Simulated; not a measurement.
# SnO2: element swaps in one structure

The structure type of SnO2 is kept and its elements are changed: Sn → C. Wanted are volume, gap and formation energy of each.

Program: an electronic-structure code. Level of theory: DFT r2SCAN, scalar-relativistic, plane waves, PAW. These are calculated values, not measurements.

1 further run of the same task is left out (set aside as unsound or not needed).

## (1) Starting point

It takes space group P4_2/mnm (No. 136, tetragonal). Conventional cell: a = 4.759 Å, b = 4.759 Å, c = 3.201 Å, α = 90.00°, β = 90.00°, γ = 90.00°. Sn (site symmetry mmm) has 6 O at 2.06 to 2.07 Å as nearest neighbours. O (site symmetry m2m) has 3 Sn at 2.06 to 2.07 Å as nearest neighbours.

Structure file:

```
Sn O
1.0
     4.75920    0.00000    0.00000
     0.00000    4.75920    0.00000
     0.00000    0.00000    3.20127
Sn O
2 4
Cartesian
  2.3796 2.3796 1.6006
  0.0000 0.0000 0.0000
  0.9236 3.8356 1.6006
  3.8356 0.9236 1.6006
  1.4560 1.4560 0.0000
  3.3032 3.3032 0.0000
```

It goes back to an entry of the Materials Project.

This cell was relaxed beforehand with the same method: volume 12.08 Å³/atom, gap on the mesh 1.77 eV.

## (2) The substitution Sn → C

CO2 starts from the relaxed positions of SnO2, with all lengths scaled by 0.851, a guess from tabulated radii.

## (3) A first look at the start (CO2)

Contents of input.yaml:

```yaml
crystal:
  lattice:
    - [4.0523064132, 0.0, 0.0]
    - [0.0, 4.0523064132, 0.0]
    - [0.0, 0.0, 2.7257785484]
  atoms:
    - { symbol: C, position: [0.5, 0.5, 0.5] }
    - { symbol: C, position: [0.0, 0.0, 0.0] }
    - { symbol: O, position: [0.1940616415, 0.8059383585, 0.5] }
    - { symbol: O, position: [0.8059383585, 0.1940616415, 0.5] }
    - { symbol: O, position: [0.3059383585, 0.3059383585, 0.0] }
    - { symbol: O, position: [0.6940616415, 0.6940616415, 0.0] }
basis:
  ecutwfc: 500
kpoints:
  mp_grid: { grid: [4, 4, 6] }
hamiltonian:
  xc: r2scan
scf:
  occupations: { method: gaussian, width: 0.1 }
output:
  forces: true
  stress: true
  eigenvalues: true
```

The run is started by

```console
dft run input.yaml --threads 1 --pin off --max-ram 2560MiB --backend cpu --events-out ev --progress --plain --runs-dir out
```

Output (excerpt; [...] marks lines left out):

```text
[...]
SCF converged after 6 iterations
Free energy (F): -2760.420038 eV
[...]
E sigma→0 (E₀):  -2760.419507 eV
Entropy (-TS):   -0.001062 eV (-0.177 meV/atom)
Fermi energy:    6.933276 eV
[...]
--- Forces (eV/Å), atoms counted from 1 ---
  atom   1  C      0.00000000     0.00000000     0.00000000
  atom   2  C      0.00000000    -0.00000000     0.00000000
  atom   3  O     -0.44268318     0.44268318     0.00000000
  atom   4  O      0.44268318    -0.44268318     0.00000000
  atom   5  O      0.44268318     0.44268318     0.00000000
  atom   6  O     -0.44268318    -0.44268318     0.00000000
[...]
--- Stress (GPa, compression-positive) ---
      -29.946369       0.000000       0.000000
        0.000000     -29.946369       0.000000
        0.000000       0.000000     -69.076202
  P = ⅓ Tr σ = -42.9896 GPa (-429.896 kbar)
--- Band table (eV; the first three rows and the last of 24) ---
  k-point 0: bands = ["-16.5466", "-12.3677", "-12.3677", "-12.0001", "-6.0286", "0.1167", "0.1167", "0.2162", "1.6972", "3.1606", "3.2099", "4.8995", "4.9874", "4.9874", "6.4753", "6.4753", "7.1909", "10.1291", "10.1291", "10.2144", "11.8788"]
[...]
```

It took 2.3 s on 1 thread of AMD EPYC 7R43 (Zen 3), shared host; peak memory 0.44 GiB.

Read-out: pressure -43.0 GPa, largest force 0.63 eV/Å, gap on this mesh 0.21 eV. Stress or forces are large, so a loose relaxation on a coarse mesh comes first.

## (4) Rough relaxation on the coarse mesh (CO2)

input.yaml, as its differences from that of step 3:

```diff
@@ -15,3 +15,3 @@
 kpoints:
-  mp_grid: { grid: [4, 4, 6] }
+  mp_grid: { grid: [6, 6, 8] }
 hamiltonian:
@@ -24 +24,6 @@
   eigenvalues: true
+relax:
+  adjacent_minimum: "off"
+  f_tol: 0.05
+  max_steps: 60
+  cell: { stress_tol: 0.5 }
```

The run is started by

```console
dft run input.yaml --threads 1 --pin off --max-ram 2560MiB --backend cpu --events-out ev --progress --plain --runs-dir out
```

Output:

```text
Warning: RAYON_NUM_THREADS=1 ignored (pool sized by the plan → 1); use --threads N
Engine: dft, x86_64-unknown-linux-gnu
Pseudopotentials: kind: paw
Pseudopotential: C, paw, valence charge 4, recommended cutoff 500 eV (meta_gga), C.paw
Pseudopotential: O, paw, valence charge 6, recommended cutoff 500 eV (meta_gga), O.paw
Functional definition: r2SCAN
  parameter k0 = 0.174
  parameter k1 = 0.065
  parameter a1 = 4.9479
  exchange = r2scan_x(k0 = k0, k1 = k1, a1 = a1)
  correlation = r2scan_c
Crystal: 6 atoms, lattice volume = 44.761 Å³
Basis set: ecut = 500 eV, 1145 PW (Γ), exchange–correlation on 120×120×80 points (64 copies of the dense FFT grid, shifted against one another)
Bands: 22, of which v1, the nominal top of the filled ones, is band 16 counted from 1 (15 counted from 0)
Symmetry: 16 space group operations
Space group: P42/mnm (ITA 136), of the structure as read, at distance tolerance 3.6e-5 Å
k-points: 50 of 288
Non-local potential: C, projectors of the file, l = 0: 2, l = 1: 2, l = 2: 1
Non-local potential: O, projectors of the file, l = 0: 2, l = 1: 2, l = 2: 1
PAW form: soft (Blöchl's): semilocal exchange-correlation on the pseudo side does not see the compensation charge
PAW frozen core: C, regenerated for the run's functional (the file was generated under x = pbe(κ = 0.804, μ = 0.2195149727645171), c = pbe(β = 0.06672455060314922))
PAW frozen core: O, regenerated for the run's functional (the file was generated under x = pbe(κ = 0.804, μ = 0.2195149727645171), c = pbe(β = 0.06672455060314922))
PAW one-centre angular grid: C, 302 points (default); XC on 239 of its mesh's 2573 points in the sphere
PAW one-centre angular grid: O, 302 points (default); XC on 160 Gauss nodes
Initial density: superposition of atomic densities (neutral atoms: chi_scale 0, normalization atom), corrected by the library's trained network
Initial wavefunctions: pseudopotential atomic-orbital guess
Functional: x = r2scan, c = r2scan; τ floored in thin density (d = 2e-4 eV/Å³)
SCF iter   1: F=—  HF=-2760.406681 eV  |F-HF|=—  |Δ(HF+E_count)|=         —  Δρ=2.58e-2  dr2=2.75e-1  dr2_τ=2.13e-1  ethr=1.77e-3  ⟨swp⟩=5.3  Hψ=4757  notcnv=0
preconditioner: auto → none  [insulator: Δε(μ)=0.156 eV  Ē_g=13.797 eV  σ=0.100 eV  W_gap=0.72  n_scr=10 (ndim 8)  ℏωp=31.4 eV  f_vac=0.000  D(μ)=0.34/eV (n_scr^D=0)  ε∞_Penn≈6.2]
SCF iter   2: F=—  HF=-2760.449466 eV  |F-HF|=—  |Δ(HF+E_count)|=   4.28e-2  Δρ=1.87e-2  dr2=1.20e-1  dr2_τ=2.74e-2  ethr=8.59e-4  ⟨swp⟩=2.9  Hψ=2374  notcnv=0  defer=86
SCF iter   3: F=—  HF=-2760.422295 eV  |F-HF|=—  |Δ(HF+E_count)|=   2.72e-2  Δρ=4.82e-3  dr2=4.02e-3  dr2_τ=5.80e-4  ethr=3.74e-4  ⟨swp⟩=2.0  Hψ=1789  notcnv=0  defer=86
SCF iter   4: F=—  HF=-2760.422260 eV  |F-HF|=—  |Δ(HF+E_count)|=   3.53e-5  Δρ=7.72e-4  dr2=8.70e-5  dr2_τ=2.13e-5  ethr=1.26e-5  ⟨swp⟩=2.8  Hψ=1945  notcnv=0  defer=86
SCF iter   5: F=—  HF=-2760.422310 eV  |F-HF|=—  |Δ(HF+E_count)|=   5.02e-5  Δρ=1.72e-4  dr2=6.05e-6  dr2_τ=1.33e-6  ethr=2.72e-7  ⟨swp⟩=2.7  Hψ=1919  notcnv=0  defer=86
SCF iter   6: F=-2760.422312 eV  HF=-2760.422312 eV  |F-HF|=6.53e-8  |Δ(HF+E_count)|=   1.96e-6  Δρ=2.62e-5  dr2=9.21e-8  dr2_τ=2.03e-8  ethr=3.13e-10  ⟨swp⟩=7.6  Hψ=5377  notcnv=0
SCF 1 converged in 6 iterations: F = -2760.422312 eV  dr2 = 9.21e-8
relax step   1: F+E_penalty+E_count = -2760.42231203 eV  Δ(F+E_penalty+E_count) = +0.000e0 eV  max|allowed force component| = 4.283e-1 eV/Å  Δτ_max = 0.0000 Å  P = -42.507 GPa  Ω = 44.761 Å³  (6 SCF iters, dr2 threshold 1.00e-7 eV, accepted)
Crystal: 6 atoms, lattice volume = 41.243 Å³
Basis set: ecut = 500 eV, 1049 PW (Γ), exchange–correlation on 120×120×80 points (64 copies of the dense FFT grid, shifted against one another)
Initial density: handed on by an earlier stage of this run
Initial wavefunctions: those handed on with the density
iter 1 solved again at ethr=4.58e-4 eV; its pass at ethr=3.10e-3 eV (dr2=1.47e-1 eV) is discarded
SCF iter   1: F=—  HF=-2761.390132 eV  |F-HF|=—  |Δ(HF+E_count)|=         —  Δρ=2.25e-2  dr2=1.49e-1  dr2_τ=2.09e-1  ethr=4.58e-4  ⟨swp⟩=1.0  Hψ=7391  notcnv=0
preconditioner: auto → none  [insulator: Δε(μ)=0.193 eV  Ē_g=14.748 eV  σ=0.100 eV  W_gap=0.82  n_scr=10 (ndim 8)  ℏωp=32.7 eV  f_vac=0.000  D(μ)=0.09/eV (n_scr^D=0)  ε∞_Penn≈5.9]
SCF iter   2: F=—  HF=-2761.499056 eV  |F-HF|=—  |Δ(HF+E_count)|=   1.09e-1  Δρ=1.30e-2  dr2=5.23e-2  dr2_τ=1.26e-2  ethr=4.58e-4  ⟨swp⟩=2.0  Hψ=2137  notcnv=0
SCF iter   3: F=—  HF=-2761.488595 eV  |F-HF|=—  |Δ(HF+E_count)|=   1.05e-2  Δρ=4.39e-3  dr2=3.20e-3  dr2_τ=3.47e-4  ethr=1.63e-4  ⟨swp⟩=2.0  Hψ=1948  notcnv=0  defer=2
SCF iter   4: F=—  HF=-2761.489195 eV  |F-HF|=—  |Δ(HF+E_count)|=   6.00e-4  Δρ=6.57e-4  dr2=5.85e-5  dr2_τ=1.04e-5  ethr=9.99e-6  ⟨swp⟩=2.5  Hψ=1884  notcnv=0  defer=2
SCF iter   5: F=—  HF=-2761.489218 eV  |F-HF|=—  |Δ(HF+E_count)|=   2.29e-5  Δρ=1.05e-4  dr2=1.37e-6  dr2_τ=2.54e-7  ethr=1.83e-7  ⟨swp⟩=2.5  Hψ=1597  notcnv=0  defer=2
SCF iter   6: F=-2761.489219 eV  HF=-2761.489219 eV  |F-HF|=1.76e-8  |Δ(HF+E_count)|=   1.06e-6  Δρ=1.53e-5  dr2=2.57e-8  dr2_τ=4.51e-9  ethr=1.87e-9  ⟨swp⟩=6.4  Hψ=4864  notcnv=0
SCF 2 converged in 6 iterations: F = -2761.489219 eV  dr2 = 2.57e-8
relax step   2: F+E_penalty+E_count = -2761.48921950 eV  Δ(F+E_penalty+E_count) = -1.067e0 eV  max|allowed force component| = 1.089e0 eV/Å  Δτ_max = 0.0061 Å  P = -33.767 GPa  Ω = 41.243 Å³  energy of the carried Pulay correction = +3.016e-3 eV  (6 SCF iters, dr2 threshold 6.00e-7 eV, accepted)
Crystal: 6 atoms, lattice volume = 38.286 Å³
Basis set: ecut = 500 eV, 985 PW (Γ), exchange–correlation on 120×120×80 points (64 copies of the dense FFT grid, shifted against one another)
iter 1 solved again at ethr=4.78e-4 eV; its pass at ethr=3.10e-3 eV (dr2=1.53e-1 eV) is discarded
SCF iter   1: F=—  HF=-2762.428241 eV  |F-HF|=—  |Δ(HF+E_count)|=         —  Δρ=2.85e-2  dr2=1.57e-1  dr2_τ=4.60e-1  ethr=4.78e-4  ⟨swp⟩=1.0  Hψ=7707  notcnv=0
preconditioner: auto → none  [insulator: Δε(μ)=0.493 eV  Ē_g=15.986 eV  σ=0.100 eV  W_gap=1.00  n_scr=10 (ndim 8)  ℏωp=33.9 eV  f_vac=0.000  D(μ)=0.00/eV (n_scr^D=0)  ε∞_Penn≈5.5]
SCF iter   2: F=—  HF=-2762.520511 eV  |F-HF|=—  |Δ(HF+E_count)|=   9.23e-2  Δρ=1.30e-2  dr2=3.22e-2  dr2_τ=9.11e-3  ethr=4.78e-4  ⟨swp⟩=2.0  Hψ=2150  notcnv=0
SCF iter   3: F=—  HF=-2762.518255 eV  |F-HF|=—  |Δ(HF+E_count)|=   2.26e-3  Δρ=6.60e-3  dr2=5.23e-3  dr2_τ=8.47e-4  ethr=1.01e-4  ⟨swp⟩=2.0  Hψ=1934  notcnv=0
SCF iter   4: F=—  HF=-2762.519452 eV  |F-HF|=—  |Δ(HF+E_count)|=   1.20e-3  Δρ=2.47e-3  dr2=6.47e-4  dr2_τ=7.08e-5  ethr=1.63e-5  ⟨swp⟩=2.0  Hψ=1698  notcnv=0
SCF iter   5: F=—  HF=-2762.519689 eV  |F-HF|=—  |Δ(HF+E_count)|=   2.38e-4  Δρ=4.43e-4  dr2=1.84e-5  dr2_τ=1.88e-6  ethr=2.02e-6  ⟨swp⟩=2.5  Hψ=1897  notcnv=0
SCF iter   6: F=—  HF=-2762.519697 eV  |F-HF|=—  |Δ(HF+E_count)|=   8.01e-6  Δρ=4.15e-5  dr2=2.38e-7  dr2_τ=1.98e-8  ethr=1.87e-9  ⟨swp⟩=4.3  Hψ=5657  notcnv=0
SCF iter   7: F=-2762.519697 eV  HF=-2762.519697 eV  |F-HF|=3.18e-12  |Δ(HF+E_count)|=   3.03e-8  Δρ=2.68e-6  dr2=8.83e-10  dr2_τ=1.11e-10  ethr=7.45e-10  ⟨swp⟩=2.2  Hψ=3796  notcnv=0
SCF 3 converged in 7 iterations: F = -2762.519697 eV  dr2 = 8.83e-10
relax step   3: F+E_penalty+E_count = -2762.51969742 eV  Δ(F+E_penalty+E_count) = -1.030e0 eV  max|allowed force component| = 1.189e0 eV/Å  Δτ_max = 0.0361 Å  P = -17.278 GPa  Ω = 38.286 Å³  energy of the carried Pulay correction = +5.750e-3 eV  (7 SCF iters, dr2 threshold 6.00e-7 eV, accepted)
[... from here on, the SCF cycles and remarks between the steps are left out ...]
relax step   4: F+E_penalty+E_count = -2763.41343931 eV  Δ(F+E_penalty+E_count) = -8.937e-1 eV  max|allowed force component| = 7.263e-1 eV/Å  Δτ_max = 0.0527 Å  P = +7.054 GPa  Ω = 36.457 Å³  energy of the carried Pulay correction = +7.542e-3 eV  (6 SCF iters, dr2 threshold 6.00e-7 eV, accepted)
relax step   5: F+E_penalty+E_count = -2764.48358253 eV  Δ(F+E_penalty+E_count) = -1.070e0 eV  max|allowed force component| = 7.217e-1 eV/Å  Δτ_max = 0.0605 Å  P = +23.006 GPa  Ω = 37.411 Å³  energy of the carried Pulay correction = +6.597e-3 eV  (6 SCF iters, dr2 threshold 6.00e-7 eV, accepted)
relax step   6: F+E_penalty+E_count = -2765.23789991 eV  Δ(F+E_penalty+E_count) = -7.543e-1 eV  max|allowed force component| = 7.398e-2 eV/Å  Δτ_max = 0.0554 Å  P = +19.541 GPa  Ω = 40.483 Å³  energy of the carried Pulay correction = +3.701e-3 eV  (6 SCF iters, dr2 threshold 6.00e-7 eV, accepted)
relax step   7: F+E_penalty+E_count = -2765.68682583 eV  Δ(F+E_penalty+E_count) = -4.489e-1 eV  max|allowed force component| = 1.599e-1 eV/Å  Δτ_max = 0.0344 Å  P = +8.695 GPa  Ω = 44.253 Å³  energy of the carried Pulay correction = +4.208e-4 eV  (6 SCF iters, dr2 threshold 6.00e-7 eV, accepted)
relax step   8: F+E_penalty+E_count = -2765.88334827 eV  Δ(F+E_penalty+E_count) = -1.965e-1 eV  max|allowed force component| = 2.777e-2 eV/Å  Δτ_max = 0.0357 Å  P = +2.380 GPa  Ω = 48.151 Å³  energy of the carried Pulay correction = -2.691e-3 eV  (7 SCF iters, dr2 threshold 6.00e-7 eV, accepted)
relax step   9: F+E_penalty+E_count = -2765.89728775 eV  Δ(F+E_penalty+E_count) = -1.394e-2 eV  max|allowed force component| = 7.396e-3 eV/Å  Δτ_max = 0.0124 Å  P = -0.126 GPa  Ω = 49.718 Å³  energy of the carried Pulay correction = -3.870e-3 eV  (5 SCF iters, dr2 threshold 6.00e-7 eV, accepted)
relax step  10: F+E_penalty+E_count = -2766.00583663 eV  Δ(F+E_penalty+E_count) = -1.085e-1 eV  max|allowed force component| = 1.341e-2 eV/Å  Δτ_max = 0.0000 Å  P = +3.067 GPa  Ω = 49.718 Å³  stress off target by 4.38e0 GPa  SCF on the basis re-selected at this cell (its energy is not comparable with the rows above)  (6 SCF iters)
relax step  11: F+E_penalty+E_count = -2766.04913950 eV  Δ(F+E_penalty+E_count) = -4.330e-2 eV  max|allowed force component| = 3.080e-3 eV/Å  Δτ_max = 0.0161 Å  P = +1.642 GPa  Ω = 51.832 Å³  energy of the carried Pulay correction = -1.832e-3 eV  (6 SCF iters, dr2 threshold 6.00e-7 eV, accepted)
relax step  12: F+E_penalty+E_count = -2766.06805454 eV  Δ(F+E_penalty+E_count) = -1.892e-2 eV  max|allowed force component| = 2.768e-2 eV/Å  Δτ_max = 0.0180 Å  P = +0.536 GPa  Ω = 54.299 Å³  energy of the carried Pulay correction = -4.391e-3 eV  (6 SCF iters, dr2 threshold 6.00e-7 eV, accepted)
relax step  13: F+E_penalty+E_count = -2766.06520292 eV  Δ(F+E_penalty+E_count) = +2.852e-3 eV  max|allowed force component| = 2.334e-1 eV/Å  Δτ_max = 0.0027 Å  P = -1.060 GPa  Ω = 55.317 Å³  energy of the carried Pulay correction = -5.590e-3 eV  (5 SCF iters, dr2 threshold 6.00e-7 eV, rejected (line search))
relax step  14: F+E_penalty+E_count = -2766.06866858 eV  Δ(F+E_penalty+E_count) = -6.140e-4 eV  max|allowed force component| = 1.121e-2 eV/Å  Δτ_max = 0.0032 Å  P = +0.228 GPa  Ω = 54.805 Å³  energy of the carried Pulay correction = -4.977e-3 eV  (6 SCF iters, accepted)
Basis set: ecut = 500 eV, 1363 PW (Γ), exchange–correlation on 160×160×64 points (64 copies of the dense FFT grid, shifted against one another)
iter 1 solved again at ethr=5.92e-8 eV; its pass at ethr=3.10e-3 eV (dr2=1.90e-5 eV) is discarded
SCF iter   1: F=—  HF=-2766.071543 eV  |F-HF|=—  |Δ(HF+E_count)|=         —  Δρ=5.30e-4  dr2=5.40e-6  dr2_τ=1.55e-5  ethr=5.92e-8  ⟨swp⟩=3.2  Hψ=8039  notcnv=0
preconditioner: auto → none  [insulator: Δε(μ)=0.972 eV  Ē_g=17.237 eV  σ=0.100 eV  W_gap=1.00  n_scr=12 (ndim 8)  ℏωp=28.4 eV  f_vac=0.111  D(μ)=0.00/eV (n_scr^D=0)  ε∞_Penn≈3.7]
SCF iter   2: F=—  HF=-2766.072582 eV  |F-HF|=—  |Δ(HF+E_count)|=   1.04e-3  Δρ=2.66e-4  dr2=1.39e-6  dr2_τ=2.75e-5  ethr=1.69e-8  ⟨swp⟩=2.0  Hψ=1875  notcnv=0
SCF iter   3: F=—  HF=-2766.072698 eV  |F-HF|=—  |Δ(HF+E_count)|=   1.16e-4  Δρ=4.34e-5  dr2=6.82e-7  dr2_τ=3.22e-7  ethr=4.33e-9  ⟨swp⟩=2.0  Hψ=1900  notcnv=0
SCF iter   4: F=—  HF=-2766.072699 eV  |F-HF|=—  |Δ(HF+E_count)|=   7.10e-7  Δρ=5.97e-6  dr2=9.94e-9  dr2_τ=4.06e-9  ethr=2.13e-9  ⟨swp⟩=2.9  Hψ=2078  notcnv=0
SCF iter   5: F=-2766.072699 eV  HF=-2766.072699 eV  |F-HF|=4.26e-9  |Δ(HF+E_count)|=   1.27e-8  Δρ=2.48e-6  dr2=9.37e-10  dr2_τ=1.10e-9  ethr=1.87e-11  ⟨swp⟩=4.6  Hψ=3926  notcnv=0
SCF 15 converged in 5 iterations: F = -2766.072699 eV  dr2 = 9.37e-10
relax step  15: F+E_penalty+E_count = -2766.07269900 eV  Δ(F+E_penalty+E_count) = -4.030e-3 eV  max|allowed force component| = 1.021e-2 eV/Å  Δτ_max = 0.0000 Å  P = +0.180 GPa  Ω = 54.805 Å³  stress off target by 2.83e-1 GPa  SCF on the basis re-selected at this cell (its energy is not comparable with the rows above)  (5 SCF iters)
basis re-selected at this cell: Δ(F+E_penalty+E_count) = -4.030e-3 eV, ΔP = -0.048 GPa vs the last step (what re-selecting the basis moved, of the pressure what is left beyond the Pulay correction that the steps carried, after the strain that the cell walked since its last selection, with what the two solves' SCF thresholds leave and, on support functions, any second-order correction that the steps lacked; it is no measure of the basis error at this ecutwfc). The dense FFT grid was sized anew with the basis: this SCF ran on 40×40×16 points, the steps before it on 36×36×16, so part of this shift can come from that change (see relax.cell in the input reference). This SCF's stress stands 2.83e-1 GPa from its target on what of the cell is left free (relax.cell.stress_tol is 5.00e-1 GPa) and its largest allowed force component is 1.02e-2 eV/Å (relax.f_tol is 5.00e-2 eV/Å): within both
SCF converged after 5 iterations
Free energy (F): -2766.072699 eV
Harris-Foulkes:  -2766.072699 eV  (|F-HF|=4.26e-9)
Internal energy: -2766.072699 eV  (E = F + TS)
E sigma→0 (E₀):  -2766.072699 eV
Fermi energy:    4.414500 eV
--- Per-component energies (eV) ---
  E_band       = -176.855486
  E_kinetic    = 876.139775
  E_local      = -2026.532089  (includes V_loc(G=0)·N_el)
  E_nonlocal   = 241.027296
  E_hartree    = 700.845638
  E_xc         = -381.438176
  E_vxc        = -546.533819  (∫ρ·V_xc dr)
  E_paw        = -838.985034  (= ΣΔE_a)
  E_vpaw       = -158.006681  (= ΣTr[D̂ρ^β])
  E_aug_tail   = 0.003881  (compensation charges beyond the density's cutoff)
  E_vtau       = 35.355912  (kinetic-family band-sum trace: ∫τ·v_τ [+ j·A + Jᵃ·Aᵃ] dr)
  E_ewald      = -1336.956679
  E_core_change = -0.177311  (= ΣΔE_core)
  E_smearing   = -0.000000  (= −TS)
  E_closure    = 0.000000  (closes the sum)
  Σ components = -2766.072699   (vs F -2766.072699, Δ=0.00e0)
--- Forces (eV/Å), atoms counted from 1 ---
  atom   1  C      0.00000000     0.00000000     0.00000000
  atom   2  C      0.00000000     0.00000000     0.00000000
  atom   3  O      0.01020816    -0.01020816     0.00000000
  atom   4  O     -0.01020816     0.01020816     0.00000000
  atom   5  O     -0.01020816    -0.01020816     0.00000000
  atom   6  O      0.01020816     0.01020816     0.00000000
  max |Σ_I F_I| component: 0.00e0 eV/Å
--- Stress (GPa, compression-positive) ---
        0.282714       0.000000       0.000000
        0.000000       0.282714       0.000000
        0.000000       0.000000      -0.025717
  P = ⅓ Tr σ = 0.1799 GPa (1.799 kbar)
--- Band table (eV; the first three rows and the last of 50) ---
  k-point 0: bands = ["-21.8250", "-21.3880", "-17.2500", "-17.2500", "-4.7405", "-4.0405", "-3.7506", "-3.7506", "-0.9557", "-0.8153", "-0.0043", "1.1359", "1.1359", "2.0116", "3.9187", "3.9187", "9.4150", "9.7529", "9.7529", "12.2033", "15.2797", "15.5466"]
  k-point 1: bands = ["-21.4940", "-21.0699", "-16.8867", "-16.8867", "-4.5784", "-3.8362", "-3.3338", "-3.3338", "-2.5710", "-2.5365", "0.2879", "0.8534", "0.8534", "2.1888", "2.6785", "2.6785", "9.4552", "9.4552", "10.4516", "12.8326", "14.5435", "16.6038"]
  k-point 2: bands = ["-20.5558", "-20.1770", "-15.8472", "-15.8472", "-6.1767", "-5.8751", "-3.6684", "-3.3050", "-2.2374", "-2.2374", "-1.7857", "-1.7857", "1.0794", "2.6087", "2.6087", "2.6163", "8.3604", "8.3604", "11.5969", "11.9845", "13.7670", "17.4314"]
  k-point 49: bands = ["-18.4211", "-18.4211", "-13.4911", "-13.4911", "-10.3682", "-10.3682", "-6.6776", "-6.6776", "-2.5021", "-2.5021", "1.2251", "1.2251", "2.7803", "2.7803", "2.9789", "2.9789", "5.5536", "5.5536", "9.9251", "9.9251", "17.1019", "17.1019"]
--- Relaxed structure (13 steps of the walk, 12 accepted, 2 SCFs on fresh bases) ---
  F+E_penalty+E_count = -2766.07269900 eV   max|allowed force component| = 1.021e-2 eV/Å   (the final SCF, on the basis selected at the relaxed cell)
  cell:  # Å, volume = 54.8054 Å³
    - [5.066557382421387, -3.7367436873971545e-33, 0.0]
    - [-3.7367436873971545e-33, 5.066557382421387, 0.0]
    - [0.0, 0.0, 2.134996528377788]
  atoms:
    - { symbol: C, position: [0.5, 0.5, 0.5] }
    - { symbol: C, position: [1.0702074936424538e-19, 1.0702074936424552e-19, 0.0] }
    - { symbol: O, position: [0.13847228572032785, 0.8615277142796723, 0.5] }
    - { symbol: O, position: [0.8615277142796723, 0.13847228572032785, 0.5] }
    - { symbol: O, position: [0.3615277142796722, 0.3615277142796722, 0.0] }
    - { symbol: O, position: [0.6384722857203275, 0.6384722857203275, 0.0] }
```

Wall time 69 s (1 thread of AMD EPYC 7R43 (Zen 3), shared host); peak memory 0.53 GiB.

The steps of the relaxation:

```
step  E - E(step 1) (eV/cell)  largest force component (eV/Å)  pressure (GPa)  volume (Å³)
   1                   0.0000                          0.4283          -42.51        44.76
   2                  -1.0669                          1.0888          -33.77        41.24
   3                  -2.0974                          1.1887          -17.28        38.29
   4                  -2.9911                          0.7262            7.05        36.46
   5                  -4.0613                          0.7217           23.01        37.41
   6                  -4.8156                          0.0740           19.54        40.48
   7                  -5.2645                          0.1599            8.70        44.25
   8                  -5.4610                          0.0278            2.38        48.15
   9                  -5.4750                          0.0074           -0.13        49.72
  10                  -5.5835                          0.0134            3.07        49.72
  11                  -5.6268                          0.0031            1.64        51.83
  12                  -5.6457                          0.0277            0.54        54.30
  13                  -5.6429                          0.2334           -1.06        55.32
  14                  -5.6464                          0.0112            0.23        54.81
  15                  -5.6504                          0.0102            0.18        54.81
```

Step 1 is the start. Steps 10, 15 each repeat the geometry before them on a plane-wave basis chosen anew, so the energy can jump there without any move. Step 13 was tried and not accepted.

|  | before | after | change |
| --- | --- | --- | --- |
| a (Å) | 4.052 | 5.067 | +25.0 % |
| b (Å) | 4.052 | 5.067 | +25.0 % |
| c (Å) | 2.726 | 2.135 | -21.7 % |
| volume (Å³/atom) | 7.46 | 9.13 | +22.4 % |
| shortest distance (Å) | 1.753 | 1.457 | -16.9 % |
| space group (0.01 Å) | P4_2/mnm | P4_2/mnm | same |

The run keeps the 16 symmetry operations of the start, so it could not have lowered the symmetry.

[end of part 1 of 2]
